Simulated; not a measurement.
**GaHO2 (triplet): relaxing a cheap start**

Where does this start of GaHO2 (triplet) end when it is relaxed?

Computed with an electronic-structure code, Gaussian basis. Level: UKS PBE0/def2-TZVP.

## Step 1: Starting geometry

4 atoms, charge 0, spin multiplicity 3.

Atoms are counted from 1 here; the program's logs count them from 0.

Bond lengths: O1–Ga2 1.666 Å, Ga2–O3 1.666 Å, Ga2–H4 1.548 Å. Angles: O1–Ga2–O3 128.4°, O1–Ga2–H4 115.8°, O3–Ga2–H4 115.8°.

Coordinates:

```xyz
4
GaHO2
O    -1.50046   -0.51468   -0.00392
Ga   -0.00008    0.21053    0.00141
O     1.50084   -0.51357   -0.00295
H    -0.00065    1.75860    0.01175
```

The start was built by rule and, where that kept it together, relaxed with GFN2-xTB. Sticks and bond lists go by distance. No spin-orbit coupling is included. 

## Step 2: Relaxation

in.yaml reads:

```yaml
crystal:
  periodic: [false, false, false]
  atoms:
    - {symbol: O, position_ang: [-1.500455, -0.514676, -0.003921]}
    - {symbol: Ga, position_ang: [-0.000078, 0.210529, 0.001406]}
    - {symbol: O, position_ang: [1.500836, -0.513570, -0.002947]}
    - {symbol: H, position_ang: [-0.000652, 1.758605, 0.011747]}
basis:
  gaussian: {orbitals: def2-TZVP}
magnetization: {spin_polarized: true, initial_magnetization: 2}
hamiltonian: {xc: pbe0}
relax: {f_tol: 0.004, max_steps: 80}
```

On the command line:

```console
$ dft run in.yaml --threads 1 --pin off --events-out ev --progress --plain --max-ram 2176MiB
```

The log of the run:

```text
Functional definition: PBE0
  name "PBE0"
  cite "Adamo & Barone, J. Chem. Phys. 110, 6158 (1999) doi:10.1063/1.478522"
  cite "Perdew, Burke & Ernzerhof, Phys. Rev. Lett. 77, 3865 (1996) doi:10.1103/PhysRevLett.77.3865"
  parent pbe
  parameter a = 0.25
  parameter kappa = 0.804
  parameter beta = 0.06672455060314922
  exchange = (1 - a)*pbe_x(kappa = kappa, mu = beta*pi^2/3) + a*exact_x
  correlation = pbe_c(beta = beta)
759 factors; their error is unknown
mean field evaluation 1: about -56466.3580 eV, gradient 4.7e1 eV
mean field evaluation 2: about -56440.8350 eV, gradient 9.4e1 eV
mean field evaluation 4: about -56474.6337 eV, gradient 2.7e0 eV
mean field evaluation 8: about -56474.7327 eV, gradient 1.3e-1 eV
mean field evaluation 16: about -56474.9287 eV, gradient 3.9e-3 eV
mean field evaluation 32: about -56474.8109 eV, gradient 8.3e-1 eV
mean field -56474.92869812 eV, -2075.4153495742 hartree, gradient 1.4e-5 eV, S^2 2.010833; 3 other end points of the search recorded, 0 dependent functions left out
the calculation of the forces begins
reference -56474.92872307 eV, -2075.4153504911 hartree; 25, 23 occupied and 91, 93 virtual orbitals, 759 factors
relax step   1: F+E_penalty+E_count = -56474.92869812 eV  Δ(F+E_penalty+E_count) = +0.000e0 eV  max|allowed force component| = 3.400e0 eV/Å  Δτ_max = 0.0000 Å  (90 SCF iters, accepted)
these checks for a lower state are left out or cut short: starts, cluster_reference, orbital_swaps, neighbouring_geometries, increment
759 factors; their error is unknown
mean field -56475.24546954 eV, -2075.4269907092 hartree, gradient 2.3e-6 eV, S^2 2.010236; 0 other end points of the search recorded, 0 dependent functions left out
the calculation of the forces begins
reference -56475.24549444 eV, -2075.4269916243 hartree; 25, 23 occupied and 91, 93 virtual orbitals, 759 factors
relax step   2: F+E_penalty+E_count = -56475.24546954 eV  Δ(F+E_penalty+E_count) = -3.168e-1 eV  max|allowed force component| = 2.003e0 eV/Å  Δτ_max = 0.0480 Å  (58 SCF iters, accepted)
these checks for a lower state are left out or cut short: starts, cluster_reference, orbital_swaps, neighbouring_geometries, increment
759 factors; their error is unknown
mean field evaluation 64: about -56475.3932 eV, gradient 1.0e-5 eV
mean field -56475.39323893 eV, -2075.4324211341 hartree, gradient 1.0e-5 eV, S^2 2.009839; 0 other end points of the search recorded, 0 dependent functions left out
the calculation of the forces begins
reference -56475.39326356 eV, -2075.4324220393 hartree; 25, 23 occupied and 91, 93 virtual orbitals, 759 factors
relax step   3: F+E_penalty+E_count = -56475.39323893 eV  Δ(F+E_penalty+E_count) = -1.478e-1 eV  max|allowed force component| = 5.139e-1 eV/Å  Δτ_max = 0.0510 Å  (56 SCF iters, accepted)
these checks for a lower state are left out or cut short: starts, cluster_reference, orbital_swaps, neighbouring_geometries, increment
759 factors; their error is unknown
mean field -56475.41323781 eV, -2075.4331560795 hartree, gradient 2.7e-6 eV, S^2 2.009646; 0 other end points of the search recorded, 0 dependent functions left out
the calculation of the forces begins
reference -56475.41326224 eV, -2075.4331569773 hartree; 25, 23 occupied and 91, 93 virtual orbitals, 759 factors
relax step   4: F+E_penalty+E_count = -56475.41323781 eV  Δ(F+E_penalty+E_count) = -2.000e-2 eV  max|allowed force component| = 1.254e-1 eV/Å  Δτ_max = 0.0548 Å  (55 SCF iters, accepted)
these checks for a lower state are left out or cut short: starts, cluster_reference, orbital_swaps, neighbouring_geometries, increment
759 factors; their error is unknown
mean field -56475.41521289 eV, -2075.4332286625 hartree, gradient 1.3e-5 eV, S^2 2.009569; 0 other end points of the search recorded, 0 dependent functions left out
the calculation of the forces begins
reference -56475.41523731 eV, -2075.4332295599 hartree; 25, 23 occupied and 91, 93 virtual orbitals, 759 factors
relax step   5: F+E_penalty+E_count = -56475.41521289 eV  Δ(F+E_penalty+E_count) = -1.975e-3 eV  max|allowed force component| = 1.033e-2 eV/Å  Δτ_max = 0.0213 Å  (54 SCF iters, accepted)
these checks for a lower state are left out or cut short: starts, cluster_reference, orbital_swaps, neighbouring_geometries, increment
759 factors; their error is unknown
mean field evaluation 96: about -56475.4152 eV, gradient 1.1e-5 eV
mean field -56475.41523062 eV, -2075.4332293141 hartree, gradient 1.1e-5 eV, S^2 2.009563; 0 other end points of the search recorded, 0 dependent functions left out
the calculation of the forces begins
reference -56475.41525504 eV, -2075.4332302115 hartree; 25, 23 occupied and 91, 93 virtual orbitals, 759 factors
relax step   6: F+E_penalty+E_count = -56475.41523062 eV  Δ(F+E_penalty+E_count) = -1.773e-5 eV  max|allowed force component| = 6.605e-4 eV/Å  Δτ_max = 0.0022 Å  (47 SCF iters, accepted)
759 factors; their error is unknown
mean field evaluation 128: about -56475.3125 eV, gradient 5.0e-1 eV
mean field -56475.41523062 eV, -2075.4332293141 hartree, gradient 1.1e-5 eV, S^2 2.009563; 4 other end points of the search recorded, 0 dependent functions left out
the calculation of the forces begins
reference -56475.41525504 eV, -2075.4332302115 hartree; 25, 23 occupied and 91, 93 virtual orbitals, 759 factors
Total energy: -56475.41525504 eV, -2075.4332302115 hartree
Atom 0 at    -1.513500    -0.635497    -0.004733 Å, force     0.000660     0.000155     0.000001 eV/Å
Atom 1 at    -0.000124     0.333835     0.002232 Å, force     0.000000    -0.000546    -0.000004 eV/Å
Atom 2 at     1.513971    -0.634381    -0.003751 Å, force    -0.000660     0.000155     0.000001 eV/Å
Atom 3 at    -0.000696     1.876931     0.012537 Å, force    -0.000000     0.000236     0.000002 eV/Å
Dipole moment:    -0.000156     0.420960     0.002812 e Å
```

Run time: 88 s. Hardware: 1 thread of Arm Neoverse V1, shared host; peak memory 0.38 GiB.

Step by step:

| step | energy from step 1 (eV) | largest force component (eV/Å) |
| --- | --- | --- |
| 1 | 0.0000 | 3.4000 |
| 2 | -0.3168 | 2.0026 |
| 3 | -0.4645 | 0.5139 |
| 4 | -0.4845 | 0.1254 |
| 5 | -0.4865 | 0.0103 |
| 6 | -0.4865 | 0.0007 |

Close pairs (by a distance rule), those that changed most:

| bond | before (Å) | after (Å) | change (Å) |
| --- | --- | --- | --- |
| O1–Ga2 | 1.666 | 1.797 | +0.131 |
| Ga2–O3 | 1.666 | 1.797 | +0.131 |
| Ga2–H4 | 1.548 | 1.543 | -0.005 |

Mulliken charges at the end point, from the report:

| atom | value (e) |
| --- | --- |
| O1 | -0.29 |
| Ga2 | 0.60 |
| O3 | -0.29 |
| H4 | -0.02 |

At the end: Bond lengths: O1–Ga2 1.797 Å, Ga2–O3 1.797 Å, Ga2–H4 1.543 Å. Angles: O1–Ga2–O3 114.8°, O1–Ga2–H4 122.6°, O3–Ga2–H4 122.6°.

## Step 3: Summary of results

| quantity | value |
| --- | --- |
| steps | 6 |
| energy gained | 0.487 eV |
| shift from the start (rms) | 0.121 Å |
| total energy | -56475.4153 eV |
| dipole moment | 2.02 D |
| ⟨S²⟩ | 2.010 |

In words: The bonds of the start are those of the end. O1–Ga2 went from 1.666 to 1.797 Å. No vibrations were run, so this is a stationary point, not a proven minimum, and this spin need not be the ground state's.
